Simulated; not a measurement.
# LaIrGe3 (LaGe3Ir-type): from the first guess to the electronic structure, part 2 of 3

Task: find the zero-pressure cell of LaIrGe3 (LaGe3Ir-type) and describe its electrons.

DFT r²SCAN, scalar-relativistic, plane waves, PAW (the target; the first runs use scalar-relativistic PBE).

## (3) First run at r²SCAN

input.yaml

```yaml
crystal:
  lattice:
    - [-2.2344176275, 2.2344176275, 5.1042449706]
    - [2.2344176275, -2.2344176275, 5.1042449706]
    - [2.2344176275, 2.2344176275, -5.1042449706]
  atoms:
    - { symbol: Ge, position: [0.342157598, 0.842157598, 0.5] }
    - { symbol: Ge, position: [0.842157598, 0.342157598, 0.5] }
    - { symbol: Ge, position: [0.0018582293, 0.0018582293, 0.0] }
    - { symbol: Ir, position: [0.2387301682, 0.2387301682, 0.0] }
    - { symbol: La, position: [0.5781338965, 0.5781338965, 0.0] }
basis:
  ecutwfc: 500
  ecutrho_ratio: 4
kpoints:
  mp_grid: { grid: [10, 10, 10] }
hamiltonian:
  xc: r2scan
scf:
  occupations: { method: gaussian, width: 0.05 }
output:
  forces: true
  stress: true
  eigenvalues: true
relax:
  f_tol: 0.02
  max_steps: 40
  cell: { stress_tol: 0.2, fix: [volume] }
```

On the command line:

```
$ dft run input.yaml --threads 4 --pin off --max-ram 7168MiB --backend cpu --events-out ev --progress --plain --runs-dir out
```

What it wrote:

```text
Warning: RAYON_NUM_THREADS=4 ignored (pool sized by the plan → 4); use --threads N
Engine: dft, aarch64-unknown-linux-gnu
Pseudopotentials: kind: paw
Pseudopotential: Ge, paw, valence charge 14, recommended cutoff 500 eV (meta_gga), Ge.paw
Pseudopotential: Ir, paw, valence charge 17, recommended cutoff 500 eV (meta_gga), Ir.paw
Pseudopotential: La, paw, valence charge 11, recommended cutoff 500 eV (meta_gga), La.paw
Functional definition: r2SCAN
  parameter k0 = 0.174
  parameter k1 = 0.065
  parameter a1 = 4.9479
  exchange = r2scan_x(k0 = k0, k1 = k1, a1 = a1)
  correlation = r2scan_c
Crystal: 5 atoms, lattice volume = 101.934 Å³
Basis set: ecut = 500 eV, 2567 PW (Γ), exchange–correlation on 180×180×180 points (64 copies of the dense FFT grid, shifted against one another)
Bands: 42, of which v1, the nominal top of the filled ones, is band 35 counted from 1 (34 counted from 0)
Symmetry: 8 space group operations
Space group: I4mm (ITA 107), of the structure as read, at distance tolerance 4.7e-5 Å
k-points: 102 of 1000 (time reversal used)
Non-local potential: Ge, projectors of the file, l = 0: 2, l = 1: 2, l = 2: 3, l = 3: 1
Non-local potential: Ir, projectors of the file, l = 0: 3, l = 1: 2, l = 2: 2, l = 3: 1
Non-local potential: La, projectors of the file, l = 0: 3, l = 1: 2, l = 2: 2, l = 3: 3
PAW form: soft (Blöchl's): semilocal exchange-correlation on the pseudo side does not see the compensation charge
PAW frozen core: Ge, regenerated for the run's functional (the file was generated under x = pbe(κ = 0.804, μ = 0.2195149727645171), c = pbe(β = 0.06672455060314922))
PAW frozen core: Ir, regenerated for the run's functional (the file was generated under x = pbe(κ = 0.804, μ = 0.2195149727645171), c = pbe(β = 0.06672455060314922))
PAW frozen core: La, regenerated for the run's functional (the file was generated under x = pbe(κ = 0.804, μ = 0.2195149727645171), c = pbe(β = 0.06672455060314922))
PAW one-centre angular grid: Ge, 590 points (default); XC on 160 Gauss nodes
PAW one-centre angular grid: Ir, 590 points (default); XC on 160 Gauss nodes
PAW one-centre angular grid: La, 974 points (default); XC on 160 Gauss nodes
Initial density: superposition of atomic densities (neutral atoms: chi_scale 0, normalization atom), corrected by the library's trained network
Initial wavefunctions: pseudopotential atomic-orbital guess
Functional: x = r2scan, c = r2scan; τ floored in thin density (d = 2e-4 eV/Å³)
SCF iter   1: F=—  HF=-31125.949165 eV  |F-HF|=—  |Δ(HF+E_count)|=         —  Δρ=1.30e-2  dr2=3.56e-1  dr2_τ=8.27e-2  ethr=1.77e-3  ⟨swp⟩=5.6  Hψ=14443  notcnv=0  defer=2
preconditioner: auto → Kerker (q_TF=auto, 2.563 Å⁻¹)  [metal: Δε(μ)=0.008 eV  Ē_g=18.509 eV  σ=0.050 eV  W_gap=0.09  n_scr=32 (ndim 8)  ℏωp=28.5 eV  f_vac=0.000  D(μ)=1.47/eV (n_scr^D=10)]
SCF iter   2: F=—  HF=-31125.979120 eV  |F-HF|=—  |Δ(HF+E_count)|=   3.00e-2  Δρ=4.91e-3  dr2=4.81e-2  dr2_τ=1.23e-2  ethr=5.08e-4  ⟨swp⟩=3.9  Hψ=8799  notcnv=0  defer=238
preconditioner: auto → Resta (q_TF=auto, 2.563 Å⁻¹)  ε∞=3.4  [insulator: Δε(μ)=0.061 eV  Ē_g=18.251 eV  σ=0.050 eV  W_gap=0.51  n_scr=32 (ndim 8)  ℏωp=28.5 eV  f_vac=0.000  D(μ)=1.43/eV (n_scr^D=10)  ε∞_Penn≈3.4]
SCF iter   3: F=—  HF=-31125.974847 eV  |F-HF|=—  |Δ(HF+E_count)|=   4.27e-3  Δρ=2.07e-3  dr2=6.63e-3  dr2_τ=6.04e-4  ethr=6.88e-5  ⟨swp⟩=4.0  Hψ=6703  notcnv=0  defer=238
SCF iter   4: F=—  HF=-31125.975287 eV  |F-HF|=—  |Δ(HF+E_count)|=   4.39e-4  Δρ=8.79e-4  dr2=8.20e-4  dr2_τ=9.45e-5  ethr=9.48e-6  ⟨swp⟩=2.9  Hψ=7708  notcnv=0  defer=237
SCF iter   5: F=—  HF=-31125.975538 eV  |F-HF|=—  |Δ(HF+E_count)|=   2.51e-4  Δρ=4.01e-4  dr2=3.06e-4  dr2_τ=3.73e-5  ethr=1.17e-6  ⟨swp⟩=2.0  Hψ=8083  notcnv=0  defer=237
SCF iter   6: F=—  HF=-31125.975498 eV  |F-HF|=—  |Δ(HF+E_count)|=   4.04e-5  Δρ=1.13e-4  dr2=1.11e-5  dr2_τ=2.70e-7  ethr=4.37e-7  ⟨swp⟩=2.0  Hψ=7116  notcnv=0  defer=237
SCF iter   7: F=—  HF=-31125.975422 eV  |F-HF|=—  |Δ(HF+E_count)|=   7.59e-5  Δρ=3.04e-5  dr2=1.80e-6  dr2_τ=1.72e-7  ethr=1.59e-8  ⟨swp⟩=2.1  Hψ=7575  notcnv=0  defer=237
SCF iter   8: F=—  HF=-31125.975422 eV  |F-HF|=—  |Δ(HF+E_count)|=   1.89e-7  Δρ=9.28e-6  dr2=1.02e-7  dr2_τ=3.34e-9  ethr=2.57e-9  ⟨swp⟩=2.0  Hψ=6169  notcnv=0  defer=237
SCF iter   9: F=-31125.975422 eV  HF=-31125.975422 eV  |F-HF|=5.60e-9  |Δ(HF+E_count)|=  6.58e-10  Δρ=3.73e-6  dr2=1.70e-8  dr2_τ=1.24e-9  ethr=1.43e-10  ⟨swp⟩=10.3  Hψ=19035  notcnv=0
SCF 1 converged in 9 iterations: F = -31125.975422 eV  dr2 = 1.70e-8
relax step   1: F+E_penalty+E_count = -31125.97542153 eV  Δ(F+E_penalty+E_count) = +0.000e0 eV  max|allowed force component| = 9.499e-2 eV/Å  Δτ_max = 0.0000 Å  P = -2.160 GPa  Ω = 101.934 Å³  fix = [volume]  reactions: volume -2.160 GPa  (9 SCF iters, dr2 threshold 1.00e-7 eV, accepted)
Basis set: ecut = 500 eV, 2591 PW (Γ), exchange–correlation on 180×180×180 points (64 copies of the dense FFT grid, shifted against one another)
Initial density: handed on by an earlier stage of this run
Initial wavefunctions: those handed on with the density
iter 1 solved again at ethr=4.54e-6 eV; its pass at ethr=3.10e-3 eV (dr2=3.18e-3 eV) is discarded
SCF iter   1: F=—  HF=-31125.964181 eV  |F-HF|=—  |Δ(HF+E_count)|=         —  Δρ=1.27e-3  dr2=3.10e-3  dr2_τ=3.48e-2  ethr=4.54e-6  ⟨swp⟩=2.1  Hψ=22989  notcnv=0
preconditioner: auto → Kerker (q_TF=auto, 2.563 Å⁻¹)  [metal: Δε(μ)=0.021 eV  Ē_g=18.045 eV  σ=0.050 eV  W_gap=0.23  n_scr=32 (ndim 8)  ℏωp=28.5 eV  f_vac=0.000  D(μ)=1.42/eV (n_scr^D=10)]
SCF iter   2: F=—  HF=-31125.977225 eV  |F-HF|=—  |Δ(HF+E_count)|=   1.30e-2  Δρ=6.99e-4  dr2=1.09e-3  dr2_τ=2.11e-5  ethr=4.43e-6  ⟨swp⟩=2.0  Hψ=7854  notcnv=0
SCF iter   3: F=—  HF=-31125.977131 eV  |F-HF|=—  |Δ(HF+E_count)|=   9.32e-5  Δρ=3.65e-4  dr2=3.35e-4  dr2_τ=4.55e-5  ethr=1.56e-6  ⟨swp⟩=2.0  Hψ=5337  notcnv=0
SCF iter   4: F=—  HF=-31125.977010 eV  |F-HF|=—  |Δ(HF+E_count)|=   1.21e-4  Δρ=1.41e-4  dr2=4.00e-5  dr2_τ=2.70e-6  ethr=4.79e-7  ⟨swp⟩=2.0  Hψ=5226  notcnv=0
SCF iter   5: F=—  HF=-31125.977010 eV  |F-HF|=—  |Δ(HF+E_count)|=   1.93e-7  Δρ=8.28e-5  dr2=9.73e-6  dr2_τ=4.03e-7  ethr=5.71e-8  ⟨swp⟩=2.0  Hψ=5482  notcnv=0
SCF iter   6: F=-31125.977012 eV  HF=-31125.977012 eV  |F-HF|=1.64e-7  |Δ(HF+E_count)|=   1.53e-6  Δρ=1.62e-5  dr2=3.77e-7  dr2_τ=5.43e-9  ethr=7.14e-10  ⟨swp⟩=5.4  Hψ=21426  notcnv=0
SCF 2 converged in 6 iterations: F = -31125.977012 eV  dr2 = 3.77e-7
relax step   2: F+E_penalty+E_count = -31125.97701174 eV  Δ(F+E_penalty+E_count) = -1.590e-3 eV  max|allowed force component| = 4.635e-2 eV/Å  Δτ_max = 0.0127 Å  P = -2.063 GPa  Ω = 101.934 Å³  energy of the carried Pulay correction = +3.910e-17 eV  fix = [volume]  reactions: volume -2.063 GPa  (6 SCF iters, dr2 threshold 5.00e-7 eV, accepted)
iter 1 solved again at ethr=5.65e-7 eV; its pass at ethr=3.10e-3 eV (dr2=3.96e-4 eV) is discarded
SCF iter   1: F=—  HF=-31125.976450 eV  |F-HF|=—  |Δ(HF+E_count)|=         —  Δρ=4.14e-4  dr2=4.06e-4  dr2_τ=2.12e-3  ethr=5.65e-7  ⟨swp⟩=2.4  Hψ=20341  notcnv=0
preconditioner: auto → Kerker (q_TF=auto, 2.563 Å⁻¹)  [metal: Δε(μ)=0.021 eV  Ē_g=18.039 eV  σ=0.050 eV  W_gap=0.23  n_scr=32 (ndim 8)  ℏωp=28.5 eV  f_vac=0.000  D(μ)=1.44/eV (n_scr^D=10)]
SCF iter   2: F=—  HF=-31125.977520 eV  |F-HF|=—  |Δ(HF+E_count)|=   1.07e-3  Δρ=2.20e-4  dr2=1.24e-4  dr2_τ=3.32e-6  ethr=5.65e-7  ⟨swp⟩=2.0  Hψ=7558  notcnv=0
SCF iter   3: F=—  HF=-31125.977420 eV  |F-HF|=—  |Δ(HF+E_count)|=   9.97e-5  Δρ=1.15e-4  dr2=3.96e-5  dr2_τ=4.75e-6  ethr=1.77e-7  ⟨swp⟩=2.0  Hψ=5296  notcnv=0
SCF iter   4: F=—  HF=-31125.977415 eV  |F-HF|=—  |Δ(HF+E_count)|=   5.12e-6  Δρ=4.45e-5  dr2=4.75e-6  dr2_τ=1.45e-7  ethr=5.65e-8  ⟨swp⟩=2.0  Hψ=5238  notcnv=0
SCF iter   5: F=—  HF=-31125.977415 eV  |F-HF|=—  |Δ(HF+E_count)|=   8.61e-8  Δρ=2.23e-5  dr2=5.58e-7  dr2_τ=3.23e-8  ethr=6.78e-9  ⟨swp⟩=2.0  Hψ=5812  notcnv=0
SCF iter   6: F=-31125.977415 eV  HF=-31125.977415 eV  |F-HF|=5.09e-11  |Δ(HF+E_count)|=   2.44e-7  Δρ=4.61e-6  dr2=3.33e-8  dr2_τ=3.81e-10  ethr=2.55e-10  ⟨swp⟩=5.7  Hψ=18170  notcnv=0
SCF 3 converged in 6 iterations: F = -31125.977415 eV  dr2 = 3.33e-8
relax step   3: F+E_penalty+E_count = -31125.97741538 eV  Δ(F+E_penalty+E_count) = -4.036e-4 eV  max|allowed force component| = 5.710e-3 eV/Å  Δτ_max = 0.0048 Å  P = -2.088 GPa  Ω = 101.934 Å³  energy of the carried Pulay correction = +1.303e-17 eV  fix = [volume]  reactions: volume -2.088 GPa  (6 SCF iters, dr2 threshold 1.79e-7 eV, accepted)
Initial wavefunctions: pseudopotential atomic-orbital guess (no wavefunctions were taken with the density)
iter 1 solved again at ethr=9.22e-8 eV; its pass at ethr=3.10e-3 eV (dr2=6.45e-5 eV) is discarded
SCF iter   1: F=—  HF=-31125.977355 eV  |F-HF|=—  |Δ(HF+E_count)|=         —  Δρ=8.46e-5  dr2=1.78e-7  dr2_τ=1.50e-7  ethr=9.22e-8  ⟨swp⟩=3.1  Hψ=26669  notcnv=0
preconditioner: auto → Kerker (q_TF=auto, 2.563 Å⁻¹)  [metal: Δε(μ)=0.021 eV  Ē_g=18.040 eV  σ=0.050 eV  W_gap=0.23  n_scr=32 (ndim 8)  ℏωp=28.5 eV  f_vac=0.000  D(μ)=1.44/eV (n_scr^D=10)]
SCF iter   2: F=—  HF=-31125.977400 eV  |F-HF|=—  |Δ(HF+E_count)|=   4.49e-5  Δρ=4.29e-5  dr2=5.65e-8  dr2_τ=4.15e-7  ethr=2.54e-10  ⟨swp⟩=2.0  Hψ=7852  notcnv=0
SCF iter   3: F=—  HF=-31125.977419 eV  |F-HF|=—  |Δ(HF+E_count)|=   1.89e-5  Δρ=1.54e-6  dr2=4.58e-9  dr2_τ=9.98e-11  ethr=8.07e-11  ⟨swp⟩=2.0  Hψ=7457  notcnv=0
SCF iter   4: F=—  HF=-31125.977419 eV  |F-HF|=—  |Δ(HF+E_count)|=   7.78e-9  Δρ=1.31e-6  dr2=2.01e-9  dr2_τ=2.17e-10  ethr=1.14e-12  ⟨swp⟩=5.9  Hψ=17268  notcnv=0
SCF iter   5: F=-31125.977419 eV  HF=-31125.977419 eV  |F-HF|=2.00e-10  |Δ(HF+E_count)|=   9.07e-9  Δρ=3.30e-7  dr2=1.74e-10  dr2_τ=1.86e-11  ethr=1.14e-12  ⟨swp⟩=3.0  Hψ=16023  notcnv=0
SCF 4 converged in 5 iterations: F = -31125.977419 eV  dr2 = 1.74e-10
relax step   4: F+E_penalty+E_count = -31125.97741892 eV  Δ(F+E_penalty+E_count) = -3.546e-6 eV  max|allowed force component| = 5.667e-3 eV/Å  Δτ_max = 0.0000 Å  P = -2.088 GPa  Ω = 101.934 Å³  fix = [volume]  reactions: volume -2.088 GPa  stress off target by 9.53e-4 GPa on what of the cell is left free  SCF on the basis re-selected at this cell (its energy is not comparable with the rows above)  (5 SCF iters)
basis re-selected at this cell: Δ(F+E_penalty+E_count) = -3.546e-6 eV, ΔP = -0.000 GPa vs the last step (what re-selecting the basis moved, of the pressure what is left beyond the Pulay correction that the steps carried, after the strain that the cell walked since its last selection, with what the two solves' SCF thresholds leave and, on support functions, any second-order correction that the steps lacked; it is no measure of the basis error at this ecutwfc). This SCF's stress stands 9.53e-4 GPa from its target on what of the cell is left free (relax.cell.stress_tol is 2.00e-1 GPa) and its largest allowed force component is 5.67e-3 eV/Å (relax.f_tol is 2.00e-2 eV/Å): within both
SCF converged after 5 iterations
Free energy (F): -31125.977419 eV
Harris-Foulkes:  -31125.977419 eV  (|F-HF|=2.00e-10)
Internal energy: -31125.975615 eV  (E = F + TS)
E sigma→0 (E₀):  -31125.976517 eV
Entropy (-TS):   -0.001804 eV (-0.361 meV/atom)
Fermi energy:    13.783373 eV
--- Per-component energies (eV) ---
  E_band       = -569.766101
  E_kinetic    = 1148.842979
  E_local      = -9080.584082  (includes V_loc(G=0)·N_el)
  E_nonlocal   = 1426.715908
  E_hartree    = 3935.686405
  E_xc         = -596.512183
  E_vxc        = -700.495527  (∫ρ·V_xc dr)
  E_paw        = -20788.510685  (= ΣΔE_a)
  E_vpaw       = -1276.471851  (= ΣTr[D̂ρ^β])
  E_aug_tail   = 0.000032  (compensation charges beyond the density's cutoff)
  E_vtau       = 40.853198  (kinetic-family band-sum trace: ∫τ·v_τ [+ j·A + Jᵃ·Aᵃ] dr)
  E_ewald      = -7168.108310
  E_core_change = -3.505678  (= ΣΔE_core)
  E_smearing   = -0.001804  (= −TS)
  E_closure    = 0.000000  (closes the sum)
  Σ components = -31125.977419   (vs F -31125.977419, Δ=0.00e0)
--- Forces (eV/Å), atoms counted from 1 ---
  atom   1  Ge     0.00000000     0.00000000     0.00385758
  atom   2  Ge    -0.00000000    -0.00000000     0.00385758
  atom   3  Ge    -0.00000000     0.00000000    -0.00566475
  atom   4  Ir     0.00000000    -0.00000000    -0.00092468
  atom   5  La     0.00000000     0.00000000    -0.00111350
  max |Σ_I F_I| component: 1.22e-5 eV/Å
--- Stress (GPa, compression-positive) ---
       -2.087124      -0.000000      -0.000000
       -0.000000      -2.087124      -0.000000
       -0.000000       0.000000      -2.088554
  P = ⅓ Tr σ = -2.0876 GPa (-20.876 kbar)
--- Band table (eV; the first three rows and the last of 102) ---
  k-point 0: bands = ["-80.3559", "-36.6791", "-36.6791", "-36.6411", "-20.3453", "-11.6263", "-11.6076", "-11.5874", "-11.5840", "-11.5840", "-11.5054", "-11.4934", "-11.4760", "-11.4760", "-11.4677", "-11.3760", "-11.3605", "-11.3236", "-11.3144", "-11.3144", "-3.7407", "-3.5944", "-3.5944", "1.1888", "5.9737", "6.0050", "8.6883", "8.6883", "9.5375", "10.4954", "10.8440", "11.0175", "12.2446", "12.2446", "13.6162", "13.6162", "15.1684", "15.1987", "15.8484", "15.8767", "15.8767", "16.0006"]
  k-point 1: bands = ["-80.3559", "-36.6792", "-36.6792", "-36.6411", "-20.3435", "-11.6246", "-11.6028", "-11.5895", "-11.5836", "-11.5831", "-11.5103", "-11.4915", "-11.4789", "-11.4761", "-11.4678", "-11.3759", "-11.3600", "-11.3246", "-11.3146", "-11.3145", "-3.7364", "-3.6230", "-3.6113", "1.3703", "5.7500", "5.9766", "8.3988", "8.7944", "9.8173", "10.7101", "10.8429", "10.9530", "12.3145", "12.4484", "12.7181", "13.3712", "15.3777", "15.4489", "15.8515", "15.8547", "15.8781", "16.0128"]
  k-point 2: bands = ["-80.3559", "-36.6796", "-36.6796", "-36.6409", "-20.3388", "-11.6206", "-11.5947", "-11.5902", "-11.5828", "-11.5814", "-11.5237", "-11.4863", "-11.4860", "-11.4763", "-11.4678", "-11.3755", "-11.3581", "-11.3266", "-11.3156", "-11.3151", "-3.7325", "-3.6784", "-3.6555", "1.8698", "5.2370", "5.9007", "8.1090", "9.0500", "9.8613", "10.3320", "10.8669", "11.4345", "11.8206", "12.1956", "12.6929", "13.5614", "15.4723", "15.7255", "15.7951", "15.8714", "15.8771", "16.0227"]
  k-point 101: bands = ["-80.3559", "-36.6791", "-36.6791", "-36.6412", "-20.3438", "-11.6273", "-11.6073", "-11.5872", "-11.5840", "-11.5840", "-11.5054", "-11.4909", "-11.4758", "-11.4758", "-11.4689", "-11.3762", "-11.3599", "-11.3243", "-11.3142", "-11.3142", "-3.8672", "-3.6015", "-3.6015", "2.0200", "4.5718", "5.8155", "9.1440", "9.1440", "9.1456", "10.8891", "11.1655", "11.1655", "11.4801", "13.5439", "14.7000", "14.7000", "15.0133", "15.3369", "15.7729", "15.8155", "15.9394", "15.9394"]
--- Relaxed structure (3 steps of the walk, 3 accepted, 1 SCFs on fresh bases) ---
  F+E_penalty+E_count = -31125.97741892 eV   max|allowed force component| = 5.667e-3 eV/Å   (the final SCF, on the basis selected at the relaxed cell)
  cell:  # Å, volume = 101.9343 Å³
    - [-2.2406690311936917, 2.2406690311936917, 5.075803301405414]
    - [2.2406690311936917, -2.2406690311936917, 5.075803301405414]
    - [2.2406690311936917, 2.2406690311936917, -5.075803301405414]
  atoms:
    - { symbol: Ge, position: [0.34192876201317535, 0.8419287620131753, 0.5] }
    - { symbol: Ge, position: [0.8419287620131753, 0.34192876201317535, 0.5] }
    - { symbol: Ge, position: [0.0014190056878120854, 0.0014190056878120854, -7.748223135631909e-34] }
    - { symbol: Ir, position: [0.23967973053812336, 0.23967973053812336, 1.4948205095662567e-34] }
    - { symbol: La, position: [0.5780812297477137, 0.5780812297477137, -5.754741261853597e-34] }
```

Run time: 99 s. Hardware: 4 threads of Arm Neoverse V2, shared host; peak memory 1 GiB.

The steps of the relaxation:

| step | energy from step 1 (meV/atom) | largest force component (eV/Å) | pressure (GPa) | volume (Å³/atom) |
| --- | --- | --- | --- | --- |
| 1 | 0.0 | 0.095 | -2.16 | 20.387 |
| 2 | -0.3 | 0.046 | -2.06 | 20.387 |
| 3 | -0.4 | 0.006 | -2.09 | 20.387 |
| 4 | -0.4 | 0.006 | -2.09 | 20.387 |

Step 1 is the start. Step 4 repeats the geometry before it on a plane-wave basis chosen anew for the final cell, which leaves the energy as it was. The run keeps the 8 symmetry operations that it found, so it can't reach a distortion that breaks them.

This gives: volume 20.387 Å³/atom, pressure -2.09 GPa, metallic.

## (4) Next volume: 20.103 Å³/atom, shape and atoms relaxed

input.yaml

```yaml
crystal:
  lattice:
    - [-2.2302257182, 2.2302257182, 5.052145991]
    - [2.2302257182, -2.2302257182, 5.052145991]
    - [2.2302257182, 2.2302257182, -5.052145991]
  atoms:
    - { symbol: Ge, position: [0.341928762, 0.841928762, 0.5] }
    - { symbol: Ge, position: [0.841928762, 0.341928762, 0.5] }
    - { symbol: Ge, position: [0.0014190057, 0.0014190057, 0.0] }
    - { symbol: Ir, position: [0.2396797305, 0.2396797305, 0.0] }
    - { symbol: La, position: [0.5780812297, 0.5780812297, 0.0] }
basis:
  ecutwfc: 500
  ecutrho_ratio: 4
kpoints:
  mp_grid: { grid: [10, 10, 10] }
hamiltonian:
  xc: r2scan
scf:
  occupations: { method: gaussian, width: 0.05 }
output:
  forces: true
  stress: true
  eigenvalues: true
relax:
  f_tol: 0.01
  max_steps: 40
  cell: { stress_tol: 0.1, fix: [volume] }
```

On the command line:

```
$ dft run input.yaml --threads 4 --pin off --max-ram 7168MiB --backend cpu --events-out ev --progress --plain --runs-dir out
```

What it wrote, shortened:

```text
Warning: RAYON_NUM_THREADS=4 ignored (pool sized by the plan → 4); use --threads N
[...]
Pseudopotentials: kind: paw
Pseudopotential: Ge, paw, valence charge 14, recommended cutoff 500 eV (meta_gga), Ge.paw
Pseudopotential: Ir, paw, valence charge 17, recommended cutoff 500 eV (meta_gga), Ir.paw
Pseudopotential: La, paw, valence charge 11, recommended cutoff 500 eV (meta_gga), La.paw
Functional definition: r2SCAN
[...]
Crystal: 5 atoms, lattice volume = 100.516 Å³
[...]
    - [2.2299717539572543, 2.2299717539572543, -5.053296801534338]
  atoms:
    - { symbol: Ge, position: [0.34231573593012654, 0.8423157359301265, 0.49999999999999994] }
    - { symbol: Ge, position: [0.8423157359301265, 0.34231573593012654, 0.49999999999999994] }
    - { symbol: Ge, position: [0.0004898209309512848, 0.0004898209309512848, -3.738222260371265e-34] }
    - { symbol: Ir, position: [0.2391103546949637, 0.2391103546949637, 1.3308569790559501e-34] }
    - { symbol: La, position: [0.5788058424138317, 0.5788058424138317, -3.3551075932478275e-34] }
```

It took 73 s on 4 threads of Arm Neoverse V2, shared host; peak memory 1 GiB.

How the relaxation went:

| step | energy from step 1 (meV/atom) | largest force component (eV/Å) | pressure (GPa) | volume (Å³/atom) |
| --- | --- | --- | --- | --- |
| 1 | 0.0 | 0.079 | -0.46 | 20.103 |
| 2 | -0.1 | 0.009 | -0.63 | 20.103 |
| 3 | -0.1 | 0.010 | -0.63 | 20.103 |

Step 1 is the start. Step 3 repeats the geometry before it on a plane-wave basis chosen anew for the final cell, which leaves the energy as it was. The run keeps the 8 symmetry operations that it found, so it can't reach a distortion that breaks them.

This gives: volume 20.103 Å³/atom, pressure -0.63 GPa, metallic.

## (5) Stepping to 19.986 Å³/atom, shape and atoms relaxed

input.yaml

```yaml
crystal:
  lattice:
    - [-2.2256396663, 2.2256396663, 5.0434799396]
    - [2.2256396663, -2.2256396663, 5.0434799396]
    - [2.2256396663, 2.2256396663, -5.0434799396]
  atoms:
    - { symbol: Ge, position: [0.3423157359, 0.8423157359, 0.5] }
    - { symbol: Ge, position: [0.8423157359, 0.3423157359, 0.5] }
    - { symbol: Ge, position: [0.0004898209, 0.0004898209, 0.0] }
    - { symbol: Ir, position: [0.2391103547, 0.2391103547, 0.0] }
    - { symbol: La, position: [0.5788058424, 0.5788058424, 0.0] }
basis:
  ecutwfc: 500
  ecutrho_ratio: 4
kpoints:
  mp_grid: { grid: [10, 10, 10] }
hamiltonian:
  xc: r2scan
scf:
  occupations: { method: gaussian, width: 0.05 }
output:
  forces: true
  stress: true
  eigenvalues: true
relax:
  f_tol: 0.01
  max_steps: 40
  cell: { stress_tol: 0.1, fix: [volume] }
```

On the command line:

```
$ dft run input.yaml --threads 4 --pin off --max-ram 7168MiB --backend cpu --events-out ev --progress --plain --runs-dir out
```

What it wrote, shortened:

```text
Warning: RAYON_NUM_THREADS=4 ignored (pool sized by the plan → 4); use --threads N
[...]
Pseudopotentials: kind: paw
Pseudopotential: Ge, paw, valence charge 14, recommended cutoff 500 eV (meta_gga), Ge.paw
Pseudopotential: Ir, paw, valence charge 17, recommended cutoff 500 eV (meta_gga), Ir.paw
Pseudopotential: La, paw, valence charge 11, recommended cutoff 500 eV (meta_gga), La.paw
Functional definition: r2SCAN
[...]
Crystal: 5 atoms, lattice volume = 99.931 Å³
[...]
    - [2.2261261660293994, 2.2261261660293994, -5.041275766672495]
  atoms:
    - { symbol: Ge, position: [0.3423847316584612, 0.8423847316584612, 0.5] }
    - { symbol: Ge, position: [0.8423847316584612, 0.3423847316584612, 0.5] }
    - { symbol: Ge, position: [0.0001756349385757285, 0.0001756349385757285, -4.846923362703832e-34] }
    - { symbol: Ir, position: [0.23896894039249256, 0.23896894039249256, 1.9704656008653574e-34] }
    - { symbol: La, position: [0.5791234511520094, 0.5791234511520094, -2.408202998506479e-34] }
```

It took 71 s on 4 threads of Arm Neoverse V2, shared host; peak memory 1 GiB.

How the relaxation went:

| step | energy from step 1 (meV/atom) | largest force component (eV/Å) | pressure (GPa) | volume (Å³/atom) |
| --- | --- | --- | --- | --- |
| 1 | 0.0 | 0.020 | 0.07 | 19.986 |
| 2 | 0.0 | 0.001 | 0.02 | 19.986 |
| 3 | 0.0 | 0.001 | 0.02 | 19.986 |

Step 1 is the start. Step 3 repeats the geometry before it on a plane-wave basis chosen anew for the final cell, which leaves the energy as it was.

This gives: volume 19.986 Å³/atom, pressure 0.02 GPa, no gap.

## (6) The volume search in one table

| step | level | mesh | relaxed | volume (Å³/atom) | pressure (GPa) |
| --- | --- | --- | --- | --- | --- |
| 2 | PBE | 6×6×6 | all | 20.387 | -0.05 |
| 3 | r²SCAN | 10×10×10 | shape, atoms | 20.387 | -2.09 |
| 4 | r²SCAN | 10×10×10 | shape, atoms | 20.103 | -0.63 |
| 5 | r²SCAN | 10×10×10 | shape, atoms | 19.986 | 0.02 |

(Continued in part 3 of 3.)
